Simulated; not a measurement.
# Sn: debugging inputs

The task, for Sn: alter the input in ways that users do by mistake, and trace each outcome to its cause.

Computed with an electronic-structure code (DFT r2SCAN, scalar-relativistic, plane waves, PAW, unless a step's input says otherwise).

2 further runs of the same task are left out: 1 for a broken database entry, 1 set aside as unsound or not needed. Runs told in other sessions of the task aren't counted.

## (1) Starting point

The structure is tetragonal, space group I4/mmm (No. 139). Conventional cell: a = 3.182 Å, b = 3.182 Å, c = 5.831 Å, α = 90.00°, β = 90.00°, γ = 90.00°. Sn (site symmetry 4/mmm) is surrounded by 4 Sn at 3.18 Å.

As a file:

```xyz
1
Lattice="-1.5908 1.5908 2.9156 1.5908 -1.5908 2.9156 1.5908 1.5908 -2.9156" Properties=species:S:1:pos:R:3 pbc="T T T"
Sn    0.0000    0.0000    0.0000
```

The structure comes from the Crystallography Open Database; it is used as listed.

## (2) The base input

Input file input.yaml:

```yaml
crystal:
  lattice:
    - [-1.59075, 1.59075, 2.91565]
    - [1.59075, -1.59075, 2.91565]
    - [1.59075, 1.59075, -2.91565]
  atoms:
    - { symbol: Sn, position: [0.0, 0.0, 0.0] }
basis:
  ecutwfc: 500
kpoints:
  mp_grid: { grid: [18, 18, 18] }
hamiltonian:
  xc: r2scan
scf:
  occupations: { method: gaussian, width: 0.1 }
output:
  forces: true
  stress: true
  eigenvalues: true
  populations: true
```

It was run beforehand and gave: -6038.3615 eV/atom at zero smearing, pressure -2.79 GPa, largest force 0.000 eV/Å, no gap on the mesh, in 6 SCF cycles and 46 s.


## (3) Trial 1: the input is changed

Changes to input.yaml since step 2:

```diff
@@ -19,2 +19,3 @@
   eigenvalues: true
-  populations: true
+magnetization:
+  spin_orbit: true
```

Started as:

```sh
$ dft run input.yaml --threads 1 --pin off --max-ram 2560MiB --backend cpu --events-out ev --progress --plain --runs-dir out
```

Log:

```text
Error: inconsistent input (magnetization.spin_orbit, magnetization.noncollinear): true requires noncollinear: true — spin–orbit coupling acts on 2-spinor wavefunctions; set both flags
```

Run time: 0.06 s. Hardware: 1 thread of Intel Xeon at 2.50GHz (Skylake/Cascade Lake), shared host; peak memory 0.037 GiB.

What went wrong: The program refused the input before any cycle. The fault is spin-orbit coupling without non-collinear spin. The coupling acts on two-component spinors. The cure is the spin-orbit key removed, as no coupling was intended (to keep it, non-collinear spin must be switched on).

## (4) Trial 2: an altered input

Changes to input.yaml since step 2:

```diff
@@ -12,3 +12,3 @@
 hamiltonian:
-  xc: r2scan
+  xc: PW91x
 scf:
@@ -19,2 +19 @@
   eigenvalues: true
-  populations: true
```

Started as:

```sh
$ dft run input.yaml --threads 1 --pin off --max-ram 2560MiB --backend cpu --events-out ev --progress --plain --runs-dir out
```

Log:

```text
Error: YAML parse error: error: line 13 column 7: hamiltonian.xc: unknown variant `PW91x`, expected one of `lda`, `lda-pw`, `pw92`, `pbe`, `pbesol`, `rpbe`, `revpbe`, `blyp`, `pbe0`, `revpbe0`, `b3lyp`, `b3lyp5`, `hse06`, `wpbeh`, `hiss`, `lc_wpbe`, `cam_b3lyp`, `hf`, `r2scan`, `r2scanh`, `r2scan0`, `r2scan50`
  --> <input>:13:7
   |
11 |   mp_grid: { grid: [18, 18, 18] }
12 | hamiltonian:
13 |   xc: PW91x
   |       ^ hamiltonian.xc: unknown variant `PW91x`, expected one of `lda`, `lda-pw`, `pw92`, `pbe`, `pbesol`, `rpbe`, `revpbe`, `blyp`, `pbe0`, `revpbe0`, `b3lyp`, `b3lyp5`, `hse06`, `wpbeh`, `hiss`, `lc_wpbe`, `cam_b3lyp`, `hf`, `r2scan`, `r2scanh`, `r2scan0`, `r2scan50`
14 | scf:
15 |   occupations: { method: gaussian, width: 0.1 }
   |
```

It took 0.04 s on 1 thread of Intel Xeon at 2.50GHz (Skylake/Cascade Lake), shared host; peak memory 0.026 GiB.

What went wrong: The input was turned down. The fault is a functional's name that the program doesn't know. The name isn't in the program's list. Remedy: a listed name.

## (5) Summary of results

| quantity | value |
| --- | --- |
| trial 1 | spin-orbit coupling without non-collinear spin: refused |
| trial 2 | a functional's name that the program doesn't know: refused |

What this shows: Of the 2 altered inputs in this session: 2 refused.
